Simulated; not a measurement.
# B4Rh5: gradients and densities at the nuclei, part 2 of 3

Aim: the electric field gradients, contact densities and, where there is spin, contact fields at the nuclei of B4Rh5, and how far they depend on positions and on the level of theory. The cell is a computed entry of the Materials Project. Planned: a single point, then r2SCAN, then a check of n_extra_bands.

DFT, PBE, plane-wave PAW, default files, scalar-relativistic, as far as a step names no other. The steps go on from the part before.

**3. Functional r2SCAN**

The input, input.yaml:

```yaml
crystal:
  lattice:
    - [3.3232114795, 0.0, 0.0]
    - [-1.6616057397, 2.8779855634, 0.0]
    - [0.0, 0.0, 20.29892815]
  atoms:
    - { symbol: B, position: [0.6666666667, 0.3333333333, 0.08594646] }
    - { symbol: B, position: [0.3333333333, 0.6666666667, 0.58594646] }
    - { symbol: B, position: [0.6666666667, 0.3333333333, 0.30366413] }
    - { symbol: B, position: [0.3333333333, 0.6666666667, 0.69633587] }
    - { symbol: B, position: [0.6666666667, 0.3333333333, 0.19633587] }
    - { symbol: B, position: [0.3333333333, 0.6666666667, 0.80366413] }
    - { symbol: B, position: [0.3333333333, 0.6666666667, 0.91405354] }
    - { symbol: B, position: [0.6666666667, 0.3333333333, 0.41405354] }
    - { symbol: Rh, position: [0.0, 0.0, 0.85243355] }
    - { symbol: Rh, position: [0.0, 0.0, 0.64756645] }
    - { symbol: Rh, position: [0.0, 0.0, 0.35243355] }
    - { symbol: Rh, position: [0.6666666667, 0.3333333333, 0.95261139] }
    - { symbol: Rh, position: [0.6666666667, 0.3333333333, 0.54738861] }
    - { symbol: Rh, position: [0.6666666667, 0.3333333333, 0.75] }
    - { symbol: Rh, position: [0.0, 0.0, 0.14756645] }
    - { symbol: Rh, position: [0.3333333333, 0.6666666667, 0.45261139] }
    - { symbol: Rh, position: [0.3333333333, 0.6666666667, 0.04738861] }
    - { symbol: Rh, position: [0.3333333333, 0.6666666667, 0.25] }
kpoints:
  mp_grid: { grid: [11, 11, 2] }
scf:
  occupations: { method: fermi_dirac, width: 0.05 }
hamiltonian:
  xc: r2scan
  pseudopotentials: { kind: paw }
output:
  forces: true
  stress: true
  populations: true
  efg: { quadrupole_moments_barn: { B: 0.04059 }, contact_densities: true }
```

Started as:

```
$ dft run input.yaml --threads 1 --pin off --max-ram 2560MiB --backend cpu --events-out ev --progress --plain --runs-dir out
```

The program printed:

```text
Warning: RAYON_NUM_THREADS=1 ignored (pool sized by the plan → 1); use --threads N
Rh: output.efg is read without spin–orbit coupling, which moves field gradients at and beside such atoms by some per cent and up to a factor of two; PAW files take it under magnetization.noncollinear and magnetization.spin_orbit
Engine: dft, x86_64-unknown-linux-gnu
Pseudopotentials: kind: paw
Pseudopotential: B, paw, valence charge 3, recommended cutoff 500 eV (meta_gga), B.paw
Pseudopotential: Rh, paw, valence charge 17, recommended cutoff 500 eV (meta_gga), Rh.paw
Functional definition: r2SCAN
  parameter k0 = 0.174
  parameter k1 = 0.065
  parameter a1 = 4.9479
  exchange = r2scan_x(k0 = k0, k1 = k1, a1 = a1)
  correlation = r2scan_c
Crystal: 18 atoms, lattice volume = 194.142 Å³
Basis set: ecut = 500 eV, 4851 PW (Γ), exchange–correlation on 100×100×600 points (64 copies of the dense FFT grid, shifted against one another)
Bands: 117, of which v1, the nominal top of the filled ones, is band 97 counted from 1 (96 counted from 0)
Symmetry: 24 space group operations
Space group: P63/mmc (ITA 194), of the structure as read, at distance tolerance 5.8e-5 Å
k-points: 32 of 242
Non-local potential: B, projectors of the file, l = 0: 2, l = 1: 2, l = 2: 1
Non-local potential: Rh, projectors of the file, l = 0: 3, l = 1: 2, l = 2: 2, l = 3: 1
PAW form: soft (Blöchl's): semilocal exchange-correlation on the pseudo side does not see the compensation charge
PAW frozen core: B, regenerated for the run's functional (the file was generated under x = pbe(κ = 0.804, μ = 0.2195149727645171), c = pbe(β = 0.06672455060314922))
PAW frozen core: Rh, regenerated for the run's functional (the file was generated under x = pbe(κ = 0.804, μ = 0.2195149727645171), c = pbe(β = 0.06672455060314922))
PAW one-centre angular grid: B, 302 points (default); XC on 160 Gauss nodes
PAW one-centre angular grid: Rh, 590 points (default); XC on 160 Gauss nodes
Initial density: superposition of atomic densities (neutral atoms: chi_scale 0, normalization atom), corrected by the library's trained network
Initial wavefunctions: pseudopotential atomic-orbital guess
Functional: x = r2scan, c = r2scan; τ floored in thin density (d = 2e-4 eV/Å³)
SCF iter   1: F=—  HF=-65412.485906 eV  |F-HF|=—  |Δ(HF+E_count)|=         —  Δρ=1.60e-2  dr2=9.14e-1  dr2_τ=7.17e-1  ethr=1.77e-3  ⟨swp⟩=6.0  Hψ=13390  notcnv=0  defer=162
preconditioner: auto → Kerker (q_TF=auto, 2.728 Å⁻¹)  [metal: Δε(μ)=0.026 eV  Ē_g=7.799 eV  σ=0.050 eV  W_gap=0.13  n_scr=82 (ndim 8)  ℏωp=28.5 eV  f_vac=0.000  D(μ)=7.12/eV (n_scr^D=70)]
SCF iter   2: F=—  HF=-65412.632606 eV  |F-HF|=—  |Δ(HF+E_count)|=   1.47e-1  Δρ=7.81e-3  dr2=1.17e-1  dr2_τ=1.56e-2  ethr=4.71e-4  ⟨swp⟩=2.0  Hψ=4564  notcnv=0  defer=365
SCF iter   3: F=—  HF=-65412.630197 eV  |F-HF|=—  |Δ(HF+E_count)|=   2.41e-3  Δρ=3.38e-3  dr2=5.85e-2  dr2_τ=1.84e-3  ethr=6.05e-5  ⟨swp⟩=2.0  Hψ=4648  notcnv=0  defer=365
SCF iter   4: F=—  HF=-65412.629039 eV  |F-HF|=—  |Δ(HF+E_count)|=   1.16e-3  Δρ=1.15e-3  dr2=4.79e-3  dr2_τ=4.65e-4  ethr=3.02e-5  ⟨swp⟩=1.3  Hψ=3413  notcnv=0  defer=365
SCF iter   5: F=—  HF=-65412.629191 eV  |F-HF|=—  |Δ(HF+E_count)|=   1.53e-4  Δρ=5.94e-4  dr2=2.09e-3  dr2_τ=5.86e-5  ethr=2.47e-6  ⟨swp⟩=2.0  Hψ=4890  notcnv=0  defer=365
SCF iter   6: F=—  HF=-65412.629328 eV  |F-HF|=—  |Δ(HF+E_count)|=   1.37e-4  Δρ=3.87e-4  dr2=6.58e-4  dr2_τ=5.10e-5  ethr=1.08e-6  ⟨swp⟩=2.3  Hψ=5019  notcnv=0  defer=365
SCF iter   7: F=—  HF=-65412.629292 eV  |F-HF|=—  |Δ(HF+E_count)|=   3.57e-5  Δρ=1.05e-4  dr2=3.95e-5  dr2_τ=1.60e-6  ethr=3.39e-7  ⟨swp⟩=2.0  Hψ=4457  notcnv=0  defer=365
SCF iter   8: F=—  HF=-65412.629436 eV  |F-HF|=—  |Δ(HF+E_count)|=   1.44e-4  Δρ=2.71e-5  dr2=1.59e-6  dr2_τ=1.63e-7  ethr=2.04e-8  ⟨swp⟩=2.0  Hψ=5254  notcnv=0  defer=365
SCF iter   9: F=—  HF=-65412.629436 eV  |F-HF|=—  |Δ(HF+E_count)|=   2.48e-7  Δρ=1.23e-5  dr2=1.18e-6  dr2_τ=2.26e-8  ethr=8.20e-10  ⟨swp⟩=2.0  Hψ=5092  notcnv=0  defer=365
SCF iter  10: F=—  HF=-65412.629436 eV  |F-HF|=—  |Δ(HF+E_count)|=   2.92e-8  Δρ=5.12e-6  dr2=1.88e-7  dr2_τ=2.20e-9  ethr=6.07e-10  ⟨swp⟩=1.2  Hψ=3398  notcnv=0  defer=365
SCF iter  11: F=-65412.629436 eV  HF=-65412.629436 eV  |F-HF|=8.09e-9  |Δ(HF+E_count)|=   1.59e-9  Δρ=1.91e-6  dr2=1.37e-8  dr2_τ=6.06e-10  ethr=5.15e-11  ⟨swp⟩=9.7  Hψ=14503  notcnv=0
SCF 1 converged in 11 iterations: F = -65412.629436 eV  dr2 = 1.37e-8
SCF converged after 11 iterations
Free energy (F): -65412.629436 eV
Harris-Foulkes:  -65412.629436 eV  (|F-HF|=8.09e-9)
Internal energy: -65412.566461 eV  (E = F + TS)
E sigma→0 (E₀):  -65412.597949 eV
Entropy (-TS):   -0.062975 eV (-3.499 meV/atom)
Fermi energy:    18.532099 eV
--- Per-component energies (eV) ---
  E_band       = -1347.958550
  E_kinetic    = 6130.050769
  E_local      = -18460.136759  (includes V_loc(G=0)·N_el)
  E_nonlocal   = 3649.747185
  E_hartree    = 6681.623267
  E_xc         = -2423.414258
  E_vxc        = -3480.458186  (∫ρ·V_xc dr)
  E_paw        = -36688.933342  (= ΣΔE_a)
  E_vpaw       = -2780.581392  (= ΣTr[D̂ρ^β])
  E_aug_tail   = 0.006601  (compensation charges beyond the density's cutoff)
  E_vtau       = 230.168344  (kinetic-family band-sum trace: ∫τ·v_τ [+ j·A + Jᵃ·Aᵃ] dr)
  E_ewald      = -24297.662793
  E_core_change = -3.847131  (= ΣΔE_core)
  E_smearing   = -0.062975  (= −TS)
  E_closure    = -0.000000  (closes the sum)
  Σ components = -65412.629436   (vs F -65412.629436, Δ=0.00e0)
--- Forces (eV/Å), atoms counted from 1 ---
  atom   1  B      0.00000000     0.00000000    -0.01573385
  atom   2  B     -0.00000000    -0.00000000    -0.01573385
  atom   3  B      0.00000000     0.00000000     0.00155796
  atom   4  B     -0.00000000    -0.00000000    -0.00155796
  atom   5  B     -0.00000000     0.00000000    -0.00155796
  atom   6  B     -0.00000000    -0.00000000     0.00155796
  atom   7  B      0.00000000     0.00000000     0.01573385
  atom   8  B      0.00000000    -0.00000000     0.01573385
  atom   9  Rh     0.00000000    -0.00000000    -0.01892286
  atom  10  Rh     0.00000000     0.00000000     0.01892286
  atom  11  Rh    -0.00000000     0.00000000    -0.01892286
  atom  12  Rh    -0.00000000     0.00000000    -0.02168493
  atom  13  Rh     0.00000000     0.00000000     0.02168493
  atom  14  Rh    -0.00000000     0.00000000     0.00000000
  atom  15  Rh    -0.00000000     0.00000000     0.01892286
  atom  16  Rh    -0.00000000    -0.00000000    -0.02168493
  atom  17  Rh     0.00000000    -0.00000000     0.02168493
  atom  18  Rh     0.00000000     0.00000000     0.00000000
  max |Σ_I F_I| component: 1.48e-16 eV/Å
--- Stress (GPa, compression-positive) ---
       -0.993783      -0.000000       0.000000
       -0.000000      -0.993783       0.000000
        0.000000       0.000000      -0.565541
  P = ⅓ Tr σ = -0.8510 GPa (-8.510 kbar)
--- PAW observables at the nuclei: V_zz in 10²¹ V/m², potentials from the cell's mean, atoms counted from 1 ---
  atom   1  B  V_zz =    +1.078761   η = 0.0000   by run symmetry: allowed   C_q = +1.0588 MHz
            electrostatic potential = -335.037671 V   contact ρ = 485.947230 e/Å³
  atom   2  B  V_zz =    +1.078761   η = 0.0000   by run symmetry: allowed   C_q = +1.0588 MHz
            electrostatic potential = -335.037671 V   contact ρ = 485.947230 e/Å³
  atom   3  B  V_zz =    +1.187097   η = 0.0000   by run symmetry: allowed   C_q = +1.1651 MHz
            electrostatic potential = -334.628804 V   contact ρ = 485.802359 e/Å³
  atom   4  B  V_zz =    +1.187097   η = 0.0000   by run symmetry: allowed   C_q = +1.1651 MHz
            electrostatic potential = -334.628804 V   contact ρ = 485.802359 e/Å³
  atom   5  B  V_zz =    +1.187097   η = 0.0000   by run symmetry: allowed   C_q = +1.1651 MHz
            electrostatic potential = -334.628804 V   contact ρ = 485.802359 e/Å³
  atom   6  B  V_zz =    +1.187097   η = 0.0000   by run symmetry: allowed   C_q = +1.1651 MHz
            electrostatic potential = -334.628804 V   contact ρ = 485.802359 e/Å³
  atom   7  B  V_zz =    +1.078761   η = 0.0000   by run symmetry: allowed   C_q = +1.0588 MHz
            electrostatic potential = -335.037671 V   contact ρ = 485.947230 e/Å³
  atom   8  B  V_zz =    +1.078761   η = 0.0000   by run symmetry: allowed   C_q = +1.0588 MHz
            electrostatic potential = -335.037671 V   contact ρ = 485.947230 e/Å³
  atom   9  Rh V_zz =    -9.636098   η = 0.0000   by run symmetry: allowed
            electrostatic potential = -7025.405383 V   contact ρ = 789332.345902 e/Å³
  atom  10  Rh V_zz =    -9.636098   η = 0.0000   by run symmetry: allowed
            electrostatic potential = -7025.405383 V   contact ρ = 789332.345902 e/Å³
  atom  11  Rh V_zz =    -9.636098   η = 0.0000   by run symmetry: allowed
            electrostatic potential = -7025.405383 V   contact ρ = 789332.345902 e/Å³
  atom  12  Rh V_zz =    -6.647244   η = 0.0000   by run symmetry: allowed
            electrostatic potential = -7025.639343 V   contact ρ = 789339.535359 e/Å³
  atom  13  Rh V_zz =    -6.647244   η = 0.0000   by run symmetry: allowed
            electrostatic potential = -7025.639343 V   contact ρ = 789339.535359 e/Å³
  atom  14  Rh V_zz =   -12.752721   η = 0.0000   by run symmetry: allowed
            electrostatic potential = -7025.296061 V   contact ρ = 789333.177775 e/Å³
  atom  15  Rh V_zz =    -9.636098   η = 0.0000   by run symmetry: allowed
            electrostatic potential = -7025.405383 V   contact ρ = 789332.345902 e/Å³
  atom  16  Rh V_zz =    -6.647244   η = 0.0000   by run symmetry: allowed
            electrostatic potential = -7025.639343 V   contact ρ = 789339.535359 e/Å³
  atom  17  Rh V_zz =    -6.647244   η = 0.0000   by run symmetry: allowed
            electrostatic potential = -7025.639343 V   contact ρ = 789339.535359 e/Å³
  atom  18  Rh V_zz =   -12.752721   η = 0.0000   by run symmetry: allowed
            electrostatic potential = -7025.296061 V   contact ρ = 789333.177775 e/Å³
--- Band table (eV; the first three rows and the last of 32) ---
  k-point 0: bands = ["-62.3718", "-62.3718", "-62.2507", "-62.2504", "-62.2461", "-62.2458", "-62.0109", "-62.0109", "-61.9572", "-61.9572", "-29.5545", "-29.5545", "-29.5544", "-29.5544", "-29.4881", "-29.4831", "-29.4102", "-29.4102", "-29.4087", "-29.4087", "-29.3998", "-29.3998", "-29.3983", "-29.3983", "-29.3491", "-29.3221", "-29.2475", "-29.2107", "-29.1972", "-29.1972", "-29.1971", "-29.1971", "-29.1012", "-29.1012", "-29.1012", "-29.1012", "-29.0877", "-29.0700", "-28.8681", "-28.8652", "6.4959", "6.5811", "7.4783", "7.8156", "8.7424", "9.2657", "10.4750", "10.8837", "11.2477", "11.3259", "12.8099", "12.8099", "12.8532", "12.8532", "12.9365", "12.9365", "13.2019", "13.2019", "13.3396", "13.3396", "13.7074", "13.7074", "14.1647", "14.1647", "14.2295", "14.2295", "14.9671", "15.0388", "15.0388", "15.2073", "15.4405", "15.4682", "15.4682", "15.5381", "15.5381", "15.6550", "15.6550", "16.0141", "16.1054", "16.3789", "16.3789", "16.5175", "16.5175", "16.5307", "16.5832", "16.5832", "17.0739", "17.0912", "17.3415", "17.3415", "17.3538", "17.3538", "17.5170", "17.6145", "17.6145", "17.7436", "18.1729", "18.1729", "18.5068", "18.5068", "20.7698", "21.8612", "22.8482", "24.7516", "24.9390", "24.9390", "24.9448", "24.9448", "24.9617", "24.9617", "24.9845", "24.9845", "25.0941", "25.6314", "25.6314", "25.8880", "25.8880"]
  k-point 1: bands = ["-62.3718", "-62.3718", "-62.2505", "-62.2505", "-62.2459", "-62.2459", "-62.0109", "-62.0109", "-61.9572", "-61.9572", "-29.5544", "-29.5544", "-29.5544", "-29.5544", "-29.4857", "-29.4857", "-29.4095", "-29.4095", "-29.4095", "-29.4095", "-29.3990", "-29.3990", "-29.3990", "-29.3990", "-29.3373", "-29.3373", "-29.2280", "-29.2280", "-29.1971", "-29.1971", "-29.1971", "-29.1971", "-29.1012", "-29.1012", "-29.1012", "-29.1012", "-29.0782", "-29.0782", "-28.8667", "-28.8667", "6.5349", "6.5349", "7.6298", "7.6298", "9.0061", "9.0061", "10.6870", "10.6870", "11.2974", "11.2974", "12.8225", "12.8225", "12.8225", "12.8225", "13.0407", "13.0407", "13.0407", "13.0407", "13.5510", "13.5510", "13.5510", "13.5510", "14.2038", "14.2038", "14.2038", "14.2038", "15.0535", "15.0535", "15.2018", "15.2018", "15.2018", "15.2018", "15.6581", "15.6581", "15.6581", "15.6581", "15.6874", "15.6874", "16.3568", "16.3568", "16.3568", "16.3568", "16.3911", "16.3911", "16.9971", "16.9971", "16.9971", "16.9971", "17.0870", "17.0870", "17.5055", "17.5055", "17.5055", "17.5055", "17.6187", "17.6187", "18.3687", "18.3687", "18.3687", "18.3687", "21.1961", "21.1961", "23.7189", "23.7189", "24.8971", "24.8971", "24.8971", "24.8971", "25.0255", "25.0255", "25.0255", "25.0255", "25.7118", "25.7118", "25.7118", "25.7118", "25.8283"]
  k-point 2: bands = ["-62.3711", "-62.3711", "-62.2502", "-62.2499", "-62.2459", "-62.2456", "-62.0097", "-62.0097", "-61.9579", "-61.9578", "-29.5635", "-29.5633", "-29.5572", "-29.5571", "-29.4869", "-29.4849", "-29.4154", "-29.4123", "-29.4112", "-29.4106", "-29.4072", "-29.4061", "-29.4007", "-29.3989", "-29.3417", "-29.3230", "-29.2426", "-29.2330", "-29.1996", "-29.1995", "-29.1971", "-29.1808", "-29.1307", "-29.1271", "-29.1008", "-29.1007", "-29.0611", "-29.0507", "-28.8707", "-28.8685", "6.6387", "6.7186", "7.6068", "7.9250", "8.8480", "9.3459", "10.5689", "10.9643", "11.3917", "11.4593", "12.7167", "12.7677", "12.8962", "12.9304", "12.9660", "13.0382", "13.1628", "13.2758", "13.2912", "13.4033", "13.6761", "13.7933", "13.8375", "14.0296", "14.0590", "14.3327", "14.7690", "14.8115", "15.0771", "15.1238", "15.2143", "15.3315", "15.3862", "15.4487", "15.5165", "15.7544", "15.7546", "15.8097", "16.1450", "16.2523", "16.2686", "16.5216", "16.6356", "16.7197", "16.8061", "16.8439", "17.0190", "17.1130", "17.2777", "17.3492", "17.4015", "17.4161", "17.4972", "17.5481", "17.6387", "17.7409", "18.2143", "18.5188", "18.7910", "18.9564", "20.9420", "22.0903", "22.9368", "24.3858", "24.4273", "24.4797", "24.6165", "24.6711", "24.7279", "24.7575", "24.9275", "24.9951", "25.1253", "25.2346", "25.4606", "25.4980", "25.6303"]
  k-point 31: bands = ["-62.3617", "-62.3617", "-62.2436", "-62.2436", "-62.2436", "-62.2436", "-61.9828", "-61.9828", "-61.9773", "-61.9773", "-29.6375", "-29.6375", "-29.6205", "-29.6205", "-29.5347", "-29.5347", "-29.4763", "-29.4763", "-29.4677", "-29.4677", "-29.4403", "-29.4403", "-29.3572", "-29.3572", "-29.3146", "-29.3146", "-29.2938", "-29.2938", "-29.2389", "-29.2389", "-29.2271", "-29.2271", "-29.1872", "-29.1872", "-29.0863", "-29.0863", "-28.9585", "-28.9585", "-28.9399", "-28.9399", "8.8409", "8.8409", "9.4729", "9.4729", "10.1479", "10.1479", "10.9265", "10.9265", "12.5865", "12.5865", "12.6586", "12.6586", "12.9548", "12.9548", "13.3257", "13.3257", "13.5047", "13.5047", "13.6871", "13.6871", "14.1159", "14.1159", "14.3240", "14.3240", "14.4044", "14.4044", "14.6123", "14.6123", "14.9593", "14.9593", "15.0565", "15.0565", "15.5596", "15.5596", "16.0731", "16.0731", "16.4125", "16.4125", "16.5668", "16.5668", "16.6595", "16.6595", "16.9052", "16.9052", "17.0633", "17.0633", "17.2685", "17.2685", "17.5666", "17.5666", "17.6235", "17.6235", "17.6802", "17.6802", "17.8667", "17.8667", "18.0079", "18.0079", "19.2331", "19.2331", "20.1711", "20.1711", "20.5809", "20.5809", "21.0781", "21.0781", "21.4025", "21.4025", "21.7889", "21.7889", "22.4363", "22.4363", "22.9771", "22.9771", "23.9649", "23.9649", "24.2826"]
--- Löwdin populations: 18 sites ---
  site symbol       q [e]
     0      B      3.5265
     1      B      3.5265
     2      B      3.4604
     3      B      3.4604
     4      B      3.4604
     5      B      3.4604
     6      B      3.5265
     7      B      3.5265
     8     Rh     16.4972
     9     Rh     16.4972
    10     Rh     16.4972
    11     Rh     16.6270
    12     Rh     16.6270
    13     Rh     16.4781
    14     Rh     16.4972
    15     Rh     16.6270
    16     Rh     16.6270
    17     Rh     16.4781
  spilling = 0.003091 (of n_electrons = 194.000000)
```

It took 100 s on 1 thread of Intel Xeon Platinum 8259CL at 2.50GHz (Skylake/Cascade Lake), shared host; peak memory 1.2 GiB.

State: no gap over 0.1 eV on the mesh, largest force 0.022 eV/Å, pressure -0.9 GPa.

What changed since step 2 (V_zz in 10²¹ V/m²):

```csv
site,atoms,"V_zz, PBE","V_zz, r2SCAN","η, PBE","η, r2SCAN"
B1,"1, 2, 7, …",1.07,1.08,0.00,0.00
B3,"3, 4, 5, …",1.18,1.19,0.00,0.00
Rh9,"9, 10, 11, …",-9.15,-9.64,0.00,0.00
Rh12,"12, 13, 16, …",-6.24,-6.65,0.00,0.00
Rh14,"14, 18",-12.13,-12.75,0.00,0.00
```

The sizes of the gradients above 0.15 moved by 5 % in the median, 7 % at the site that moves most (small gradients counted from 0.15; Rh12, -6.24 to -6.65). The cutoff follows the datasets, from 420 to 500 eV.

[end of part 2 of 3]
